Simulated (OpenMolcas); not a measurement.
# Rh⁵⁺ among point charges: CASSCF and CASPT2 levels and susceptibility, part 2 of 2

How does a field of 4 point charges split the states of Rh⁵⁺, and what χT follows?

OpenMolcas 26.06; ANO-RCC-VTZP, DKH2, active space 4 electrons in 5 orbitals (4d), orbitals: per spin and parity. Surroundings: 4 point charges of -2.5 e arranged as a tetrahedron (Td), 2.14 Å from the ion. The steps go on from the part before.

### 7 CASPT2: IPEA 0.25, imaginary shift 0.1 (closed shells correlated: 4s 4p)

a.inp reads:

```
>>> COPY JOB001 $Project.JobIph
&CASPT2
Multistate=5 1 2 3 4 5
NoMult
Frozen=14
IPEA=0.25
Imaginary=0.1
MaxIter=60
WThr=0.0 0.3 0.05
PrWF=0.5
NoMix
>>> COPY JOB002 $Project.JobIph
&CASPT2
Multistate=45 1 2 3 4 5 6 7 8 9 10 11 12 13 14 15 16 17 18 19 20 21 22
23 24 25 26 27 28 29 30 31 32 33 34 35 36 37 38 39 40 41 42 43 44 45
NoMult
Frozen=14
IPEA=0.25
Imaginary=0.1
MaxIter=60
WThr=0.0 0.3 0.05
PrWF=0.5
NoMix
>>> COPY JOB003 $Project.JobIph
&CASPT2
Multistate=50 1 2 3 4 5 6 7 8 9 10 11 12 13 14 15 16 17 18 19 20 21 22
23 24 25 26 27 28 29 30 31 32 33 34 35 36 37 38 39 40 41 42 43 44 45 46
47 48 49 50
NoMult
Frozen=14
IPEA=0.25
Imaginary=0.1
MaxIter=60
WThr=0.0 0.3 0.05
PrWF=0.5
NoMix
```

Log:

```text
Orbital specifications:
      -----------------------

      Symmetry species                           1
                                                 a
      Frozen orbitals                           14
      Inactive orbitals                          4
      Active orbitals                            5
      Secondary orbitals                        45
      Deleted orbitals                           0
      Number of basis functions                 68
Type of calculation                        SS-CASPT2
      Fock operator                              state-specific
      IPEA shift                                 0.25
      Real shift                                 0.00
      Imaginary shift                            0.10
      The input orbitals will be transformed to quasi-canonical
Reference energy:       -4787.0194493808
      E2 (Non-variational):      -0.3346983113
      Shift correction:          -0.0000853970
      E2 (Variational):          -0.3347837083
      Total energy:           -4787.3542330891
      Residual norm:              0.0000000781
      Reference weight:           0.95228
      Contributions to the CASPT2 correlation energy
      Active & Virtual Only:         -0.0407361314
      One Inactive Excited:          -0.1697765458
      Two Inactive Excited:          -0.1241856341
Reference energy:       -4787.0194493808
      E2 (Non-variational):      -0.3348785960
      Shift correction:          -0.0000856215
      E2 (Variational):          -0.3349642175
      Total energy:           -4787.3544135983
      Residual norm:              0.0000000792
      Reference weight:           0.95222
      Contributions to the CASPT2 correlation energy
      Active & Virtual Only:         -0.0408232750
      One Inactive Excited:          -0.1698530561
      Two Inactive Excited:          -0.1242022649
::    CASPT2 Root  1     Total energy:  -4787.35423309
::    CASPT2 Root  2     Total energy:  -4787.35441360
::    CASPT2 Root  3     Total energy:  -4787.35441803
::    CASPT2 Root  4     Total energy:  -4787.34476465
::    CASPT2 Root  5     Total energy:  -4787.34481916
Orbital specifications:
      -----------------------

      Symmetry species                           1
                                                 a
      Frozen orbitals                           14
      Inactive orbitals                          4
      Active orbitals                            5
      Secondary orbitals                        45
      Deleted orbitals                           0
      Number of basis functions                 68
Type of calculation                        SS-CASPT2
      Fock operator                              state-specific
      IPEA shift                                 0.25
      Real shift                                 0.00
      Imaginary shift                            0.10
      The input orbitals will be transformed to quasi-canonical
Reference energy:       -4786.9259950745
      E2 (Non-variational):      -0.3406328077
      Shift correction:          -0.0000882928
      E2 (Variational):          -0.3407211005
      Total energy:           -4787.2667161750
      Residual norm:              0.0000000270
      Reference weight:           0.95133
      Contributions to the CASPT2 correlation energy
      Active & Virtual Only:         -0.0428302153
      One Inactive Excited:          -0.1762471035
      Two Inactive Excited:          -0.1215554889
Reference energy:       -4786.9259950745
      E2 (Non-variational):      -0.3412712736
      Shift correction:          -0.0000890803
      E2 (Variational):          -0.3413603539
      Total energy:           -4787.2673554284
      Residual norm:              0.0000000258
      Reference weight:           0.95111
      Contributions to the CASPT2 correlation energy
      Active & Virtual Only:         -0.0430569516
      One Inactive Excited:          -0.1765946828
      Two Inactive Excited:          -0.1216196392
::    CASPT2 Root  1     Total energy:  -4787.26671617
::    CASPT2 Root  2     Total energy:  -4787.26735543
::    CASPT2 Root  3     Total energy:  -4787.26726625
::    CASPT2 Root  4     Total energy:  -4787.26500635
::    CASPT2 Root  5     Total energy:  -4787.26479616
::    CASPT2 Root  6     Total energy:  -4787.26479685
::    CASPT2 Root  7     Total energy:  -4787.26271143
::    CASPT2 Root  8     Total energy:  -4787.26181499
::    CASPT2 Root  9     Total energy:  -4787.26268928
::    CASPT2 Root 10     Total energy:  -4787.25977704
::    CASPT2 Root 11     Total energy:  -4787.25938323
::    CASPT2 Root 12     Total energy:  -4787.25708037
::    CASPT2 Root 13     Total energy:  -4787.25710224
::    CASPT2 Root 14     Total energy:  -4787.25708479
::    CASPT2 Root 15     Total energy:  -4787.25369417
::    CASPT2 Root 16     Total energy:  -4787.25361148
::    CASPT2 Root 17     Total energy:  -4787.25361101
::    CASPT2 Root 18     Total energy:  -4787.24957100
::    CASPT2 Root 19     Total energy:  -4787.24957038
::    CASPT2 Root 20     Total energy:  -4787.24939044
::    CASPT2 Root 21     Total energy:  -4787.24969156
::    CASPT2 Root 22     Total energy:  -4787.24862246
::    CASPT2 Root 23     Total energy:  -4787.24861384
::    CASPT2 Root 24     Total energy:  -4787.24861515
::    CASPT2 Root 25     Total energy:  -4787.24407223
::    CASPT2 Root 26     Total energy:  -4787.24397274
::    CASPT2 Root 27     Total energy:  -4787.24003354
::    CASPT2 Root 28     Total energy:  -4787.23772926
::    CASPT2 Root 29     Total energy:  -4787.23774676
::    CASPT2 Root 30     Total energy:  -4787.23775390
Orbital specifications:
      -----------------------

      Symmetry species                           1
                                                 a
      Frozen orbitals                           14
      Inactive orbitals                          4
      Active orbitals                            5
      Secondary orbitals                        45
      Deleted orbitals                           0
      Number of basis functions                 68
Type of calculation                        SS-CASPT2
      Fock operator                              state-specific
      IPEA shift                                 0.25
      Real shift                                 0.00
      Imaginary shift                            0.10
      The input orbitals will be transformed to quasi-canonical
Reference energy:       -4786.8844124630
      E2 (Non-variational):      -0.3400271952
      Shift correction:          -0.0000838077
      E2 (Variational):          -0.3401110029
      Total energy:           -4787.2245234659
      Residual norm:              0.0000004712
      Reference weight:           0.95227
      Contributions to the CASPT2 correlation energy
      Active & Virtual Only:         -0.0429896980
      One Inactive Excited:          -0.1760442363
      Two Inactive Excited:          -0.1209932609
Reference energy:       -4786.8796320787
      E2 (Non-variational):      -0.3452496217
      Shift correction:          -0.0000894970
      E2 (Variational):          -0.3453391186
      Total energy:           -4787.2249711974
      Residual norm:              0.0000007620
      Reference weight:           0.95051
      Contributions to the CASPT2 correlation energy
      Active & Virtual Only:         -0.0432142371
      One Inactive Excited:          -0.1822256668
      Two Inactive Excited:          -0.1198097178
::    CASPT2 Root  1     Total energy:  -4787.22452347
::    CASPT2 Root  2     Total energy:  -4787.22497120
::    CASPT2 Root  3     Total energy:  -4787.22439904
::    CASPT2 Root  4     Total energy:  -4787.22463055
::    CASPT2 Root  5     Total energy:  -4787.22146319
::    CASPT2 Root  6     Total energy:  -4787.22162043
::    CASPT2 Root  7     Total energy:  -4787.22151441
::    CASPT2 Root  8     Total energy:  -4787.21636814
::    CASPT2 Root  9     Total energy:  -4787.21630247
::    CASPT2 Root 10     Total energy:  -4787.21592443
::    CASPT2 Root 11     Total energy:  -4787.21494033
::    CASPT2 Root 12     Total energy:  -4787.21468391
::    CASPT2 Root 13     Total energy:  -4787.21472905
::    CASPT2 Root 14     Total energy:  -4787.21717363
::    CASPT2 Root 15     Total energy:  -4787.21478153
::    CASPT2 Root 16     Total energy:  -4787.21523468
::    CASPT2 Root 17     Total energy:  -4787.21477161
::    CASPT2 Root 18     Total energy:  -4787.21095493
::    CASPT2 Root 19     Total energy:  -4787.21123582
::    CASPT2 Root 20     Total energy:  -4787.20616069
::    CASPT2 Root 21     Total energy:  -4787.20642837
::    CASPT2 Root 22     Total energy:  -4787.20616337
::    CASPT2 Root 23     Total energy:  -4787.19762039
::    CASPT2 Root 24     Total energy:  -4787.18950113
::    CASPT2 Root 25     Total energy:  -4787.18927628
::    CASPT2 Root 26     Total energy:  -4787.18942014
::    CASPT2 Root 27     Total energy:  -4787.17922358
::    CASPT2 Root 28     Total energy:  -4787.17923052
::    CASPT2 Root 29     Total energy:  -4787.16779358
::    CASPT2 Root 30     Total energy:  -4787.16538004
```

Time for this run: 27 s (1 thread, shared host).

SS-CASPT2: lowest energy less the reference's lowest, -0.3349 hartree; reference weights 0.939 to 0.953.

States without spin-orbit coupling:

| state | degeneracy | E (cm-1) | free-ion L (%) |
| --- | --- | --- | --- |
| 5T2 | 3 | 0 | D (100) |
| 5E | 2 | 2099 | D (100) |
| 3T1 | 3 | 19147 | H (87) |
| 3T2 | 3 | 19640 | H (94) |
| 3T1 | 3 | 20181 | H (79) |
| 3E | 2 | 20801 | H (98) |
| 3T1 | 3 | 21347 | P (69) |
| 3T2 | 3 | 22105 | F (67) |
| 3A2 | 1 | 22971 | F (100) |
| 3T1 | 3 | 23011 | F (58) |
| 3T2 | 3 | 23207 | G (71) |
| 3E | 2 | 24215 | G (98) |
| 3A1 | 1 | 25091 | G (100) |
| 3T1 | 3 | 25593 | G (78) |
| 1T1 | 3 | 28463 | I (81) |
| 1A1 | 1 | 28495 | I (67) |
| 3T2 | 3 | 28791 | D (99) |
| 1T2 | 3 | 29151 | I (98) |
| 3E | 2 | 29875 | D (99) |
| 1A1 | 1 | 30108 | G (62) |
| 1E | 2 | 30292 | I (63) |
| 1A2 | 1 | 30382 | I (100) |
| 1T1 | 3 | 30600 | G (81) |
| 1T2 | 3 | 30632 | I (93) |

With spin-orbit coupling:

```tsv
E (cm-1)	Degeneracy	Label	2S+1
0	1	A1	5
620	3	T1	5
1390	3	T2	5
1940	2	E	5
2580	3	T1	5
3210	3	T2	5
4500	1	A2	5
4920	3	T2	5
5140	2	E	5
5240	3	T1	5
5330	1	A1	5
18330	1	A1	3
20030	3	T1	3
20040	2	E	3
20580	3	T2	3
20600	1	A1	3
21170	3	T1	3
21460	3	T2	3
21780	3	T1	3
21850	2	E	3
21880	1	A2	3
22430	3	T1	3
22550	3	T2	3
22550	2	E	3
```

Powder χT (cm³ K/mol): 0.00 at 2 K, 0.01 at 5 K, 0.02 at 10 K, 0.04 at 20 K, 0.09 at 50 K, 0.19 at 100 K, 0.29 at 150 K, 0.39 at 200 K, 0.48 at 250 K, 0.57 at 300 K.

### 8 The methods side by side

A. CASSCF
B. SS-CASPT2, IPEA 0.25, imaginary shift 0.1 (closed shells correlated: 4s 4p)

| method | ground state | first state of that spin (cm-1) | first gap with spin-orbit (cm-1) | χT at 300 K |
| --- | --- | --- | --- | --- |
| A | 5T2 | 5E 1879 | 588.6 | 0.59 |
| B | 5T2 | 5E 2099 | 621.6 | 0.57 |

### 9 What came out

The summary covers parts 1 to 2.

| quantity | value |
| --- | --- |
| method | SS-CASPT2, IPEA 0.25, imaginary shift 0.1 (closed shells correlated: 4s 4p) |
| spin-free ground state | 5T2, 3-fold in its orbital part |
| first state of the same spin within the active space | 5E at 2100 cm⁻¹ |
| lowest level | 1-fold A1 |
| next level | 621.6 cm⁻¹ |
| χT at 300 K | 0.57 cm³ K/mol |
| effective moment at 300 K | 2.14 μB |

Cost by method:

| method | time of its own steps | time with the reference |
| --- | --- | --- |
| A. CASSCF | 32 s | 32 s |
| B. SS-CASPT2, IPEA 0.25, imaginary shift 0.1, +4s 4p | 27 s | 59 s |

Times are of one thread on a shared host.

In words: The spin-free ground state (5T2) comes to 100 % from free-ion D terms and keeps the highest spin of the shell. χT at 300 K is 0.57, against 3.01 cm³ K/mol for the spin alone, so spin-orbit coupling lowers it. An active space of the d shell alone favours high spin; real ions in strong fields can be low spin. CASPT2 does not keep the components of a term degenerate, and the means are used. The field of point charges can differ much from that of real complexes. Point charges carry no covalency, so the field is a model and not that of real ligands.

Timing: of two timed runs behind this, the shorter needed 27 s of wall time and the longer 32 s, on one thread (processor not recorded). Launch command: `OMP_NUM_THREADS=1 MOLCAS_MEM=1689 MOLCAS_PROJECT=a pymolcas a.inp > a.log`.
